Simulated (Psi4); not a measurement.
# CH6Ge (methyl germane) at M06-2X/def2-SVPD

What is the vertical singlet–triplet gap of CH6Ge (methyl germane) at M06-2X/def2-SVPD? 

The calculation is run with Psi4 1.11.

3 further runs of the same task are left out: 1 that didn't finish, 2 set aside as unsound or not needed.

**What was measured.**

NIST CCCBDB quotes, for the gas: dipole moment 0.64 D.

How close the calculation comes is told below.

### 1 The system as given

CH6Ge: 8 atoms, total charge 0, spin state singlet. As SMILES, `[CH3][GeH3]`. Geometry: relaxed at PBE0-D4/def2-TZVP.

Bond lengths: C1–Ge2 1.953 Å, C1–H3 1.090 Å, C1–H4 1.090 Å, C1–H5 1.091 Å, Ge2–H6 1.539 Å, Ge2–H7 1.539 Å, Ge2–H8 1.539 Å. Some angles: C1–Ge2–H6 110.4°, C1–Ge2–H7 110.4°, C1–Ge2–H8 110.4°, Ge2–C1–H3 110.3°, Ge2–C1–H4 110.3°, Ge2–C1–H5 110.3°, H6–Ge2–H7 108.5°, H6–Ge2–H8 108.5°, H7–Ge2–H8 108.5°, H3–C1–H4 108.6°.

### 2 A single-point energy at M06-2X/def2-SVPD

job.json

```json
{
 "schema_name": "qcschema_input",
 "schema_version": 1,
 "molecule": {
  "schema_name": "qcschema_molecule",
  "schema_version": 2,
  "symbols": ["C", "Ge", "H", "H", "H", "H", "H", "H"],
  "geometry": [-0.58751585, 0.35961488, -1.83567996, 0.56105969, -0.34374118, 1.60003111, -2.60801102, 0.7638273, -1.84531756, 0.41347208, 1.98836983, -2.60479849, -0.23545988, -1.26498267, -3.05379742, 0.05801459, 1.9430164, 3.32610695, 3.41492408, -0.90631265, 1.6208181, -0.84225093, -2.64788425, 2.68737952],
  "molecular_charge": 0,
  "molecular_multiplicity": 1,
  "fix_symmetry": "c1",
  "fix_com": true,
  "fix_orientation": true
 },
 "driver": "energy",
 "model": {
  "method": "m06-2x",
  "basis": "def2-SVPD"
 },
 "keywords": {
  "puream": true,
  "e_convergence": 1e-09,
  "d_convergence": 1e-08,
  "scf_type": "pk",
  "dft_radial_points": 99,
  "dft_spherical_points": 590
 }
}
```

On the command line:

```bash
$ psi4 --qcschema job.json -n 1 --memory 1600MB
```

stdout, shortened:

```text
[...]
  Running in c1 symmetry.
[...]
  Nuclear repulsion =  119.994906979970438
[...]
  Multiplicity = 1
[...]
  Nalpha       = 22
  Nbeta        = 22
[...]
    Number of basis functions: 106
[...]
   @RKS iter   1: -2117.01120979931284   -2.37449e+00   2.22698e-02 ADIIS/DIIS
[...]
   @RKS iter  10: -2118.38852593861156   -4.22915e-11   7.35749e-09 DIIS
[...]
    Orbital Energies [Eh]
    ---------------------
    Doubly Occupied:
       1A   -400.945536     2A    -50.491932     3A    -45.031903
       4A    -45.031903     5A    -45.031758     6A    -10.543310
       7A     -6.486514     8A     -4.651405     9A     -4.651405
      10A     -4.650959    11A     -1.388038    12A     -1.388037
      13A     -1.387575    14A     -1.385035    15A     -1.385034
      16A     -0.781592    17A     -0.595189    18A     -0.475312
      19A     -0.475284    20A     -0.382595    21A     -0.382587
      22A     -0.371176
[...]
  @RKS Final Energy: -2118.38852593861156
   => Energetics <=
    Nuclear Repulsion Energy =            119.9949069799704375
    One-Electron Energy =               -3188.5955163234284555
    Two-Electron Energy =                 991.1649636330741941
    DFT Exchange-Correlation Energy =     -40.9528802282276700
    Empirical Dispersion Energy =           0.0000000000000000
    VV10 Nonlocal Energy =                  0.0000000000000000
    Total Energy =                      -2118.3885259386115649
[...]
 Multipole Moments:
 ------------------------------------------------------------------------------------
     Multipole            Electronic (a.u.)      Nuclear  (a.u.)        Total (a.u.)
 ------------------------------------------------------------------------------------
 L = 1.  Multiply by 2.5417464519 to convert [e a0] to [Debye]
 Dipole X            :        -14.7122770           14.6295039           -0.0827731
 Dipole Y            :          9.0166000           -8.9659945            0.0506054
 Dipole Z            :        -40.5648240           40.3173069           -0.2475172
 Magnitude           :                                                    0.2658516
[...]
```

The result, in JSON:

```text
{
 "driver": "energy",
 "model": {
  "method": "m06-2x",
  "basis": "def2-SVPD"
 },
 "success": true,
 "return_result": -2118.3885259386116,
 "properties": {
  "calcinfo_nbasis": 106,
  "calcinfo_nmo": 106,
  "calcinfo_nalpha": 22,
  "calcinfo_nbeta": 22,
  "calcinfo_natom": 8,
  "nuclear_repulsion_energy": 119.99490697997044,
  "return_energy": -2118.3885259386116,
  "scf_one_electron_energy": -3188.5955163234285,
  "scf_two_electron_energy": 991.1649636330742,
  "scf_xc_energy": -40.95288022822767,
  "scf_dipole_moment": [-0.08277312602333708, 0.05060544319561977, -0.24751717264204842],
  "scf_total_energy": -2118.3885259386116,
  "scf_iterations": 10
 }
}
```

Run time: 53 s. Hardware: 1 thread of AMD EPYC 7R43 (Zen 3), shared host; peak memory 0.67 GiB.

### 3 The triplet: energy and gradient at UM06-2X/def2-SVPD

run_ase.py

```python
import numpy as np
from ase.calculators.psi4 import Psi4
from ase import Atoms

atoms = Atoms(['C', 'Ge', 'H', 'H', 'H', 'H', 'H', 'H'], positions=[
    [-0.310900, 0.190300, -0.971400],
    [0.296900, -0.181900, 0.846700],
    [-1.380100, 0.404200, -0.976500],
    [0.218800, 1.052200, -1.378400],
    [-0.124600, -0.669400, -1.616000],
    [0.030700, 1.028200, 1.760100],
    [1.807100, -0.479600, 0.857700],
    [-0.445700, -1.401200, 1.422100],
])
calc = Psi4(atoms=atoms, method='m06-2x', basis='def2-SVPD', memory='1600MB', num_threads=1, charge=0, multiplicity=3, label='calc', reference='uks')
calc.psi4.set_options({'puream': True, 'e_convergence': 1e-09, 'd_convergence': 1e-08, 'scf_type': 'pk', 'dft_radial_points': 99, 'dft_spherical_points': 590, 'maxiter': 100})
atoms.calc = calc

forces = atoms.get_forces()
print(f'energy: {atoms.get_potential_energy():.6f} eV')
print('forces / eV A^-1')
print(np.round(forces, 5))
```

On the command line:

```bash
$ python run_ase.py
```

calc.dat, shortened:

```text
[...]
  Running in c1 symmetry.
[...]
  Nuclear repulsion =  119.994906959666309
[...]
  Multiplicity = 3
[...]
  Nalpha       = 23
  Nbeta        = 21
[...]
    Number of basis functions: 106
[...]
   @UKS iter   1: -2116.56879928367607   -1.93207e+00   2.25410e-02 DIIS/ADIIS
[...]
   @UKS iter  44: -2118.09615251094101   -1.81899e-11   5.80510e-09 DIIS
[...]
   @S^2 Observed:                2.005541714E+00
[...]
  @UKS Final Energy: -2118.09615251094101
   => Energetics <=
    Nuclear Repulsion Energy =            119.9949069596663094
    One-Electron Energy =               -3185.5533292097466074
    Two-Electron Energy =                 988.3500713091459602
    DFT Exchange-Correlation Energy =     -40.8878015700066797
    Empirical Dispersion Energy =           0.0000000000000000
    VV10 Nonlocal Energy =                  0.0000000000000000
    Total Energy =                      -2118.0961525109405557
[...]
 Multipole Moments:
 ------------------------------------------------------------------------------------
     Multipole            Electronic (a.u.)      Nuclear  (a.u.)        Total (a.u.)
 ------------------------------------------------------------------------------------
 L = 1.  Multiply by 2.5417464519 to convert [e a0] to [Debye]
 Dipole X            :          1.9266587           -1.9366215           -0.0099627
 Dipole Y            :         -1.1795765            1.1858883            0.0063118
 Dipole Z            :          5.7633553           -5.7931803           -0.0298250
 Magnitude           :                                                    0.0320722
[...]
  -Total Gradient:
     Atom            X                  Y                   Z
    ------   -----------------  -----------------  -----------------
       1        0.038316312197    -0.023419054730     0.114740869350
       2       -0.037033519726     0.022666187365    -0.110711404856
       3        0.013044617757     0.000281436318    -0.020895574928
       4       -0.016940704412    -0.011856774536    -0.013374589633
       5       -0.010510230033     0.020353322020    -0.008958413177
       6        0.006352006859    -0.008684316937     0.011159395644
       7       -0.001784691418    -0.001772171651     0.015276719119
       8        0.008536085544     0.002466471995     0.012693042420
[...]
```

The script printed:

```text
energy: -57636.332043 eV
forces / eV A^-1
[[-1.9703   1.20426 -5.90021]
 [ 1.90434 -1.16554  5.69301]
 [-0.67078 -0.01447  1.07449]
 [ 0.87113  0.6097   0.68775]
 [ 0.54046 -1.04661  0.46066]
 [-0.32663  0.44657 -0.57384]
 [ 0.09177  0.09113 -0.78556]
 [-0.43894 -0.12683 -0.6527 ]]
```

Wall time 6.8 min (1 thread of AMD EPYC 7R43 (Zen 3), shared host); peak memory 0.71 GiB.

### 4 Summary of results

Level: M06-2X/def2-SVPD.

```
                                        quantity           value
                           singlet: total energy  -2118.38853 Eh
                          singlet: dipole moment          0.68 D
                            singlet: HOMO energy       -10.10 eV
                            singlet: LUMO energy         0.73 eV
                          singlet: HOMO–LUMO gap        10.83 eV
                           triplet: total energy  -2118.09615 Eh
                          triplet: dipole moment          0.08 D
     triplet: HOMO energy (highest over α and β)        -2.64 eV
                                   triplet: ⟨S²⟩           2.006
               triplet: largest force on an atom      6.336 eV/Å
vertical energy of the triplet above the singlet        7.956 eV
```

At this shape the triplet lies 7.96 eV (768 kJ/mol) above the singlet. At M06-2X/def2-SVPD: Experiment gives 0.64 D for the dipole moment (NIST CCCBDB), so the computed value is 0.04 D (6 %) too high.
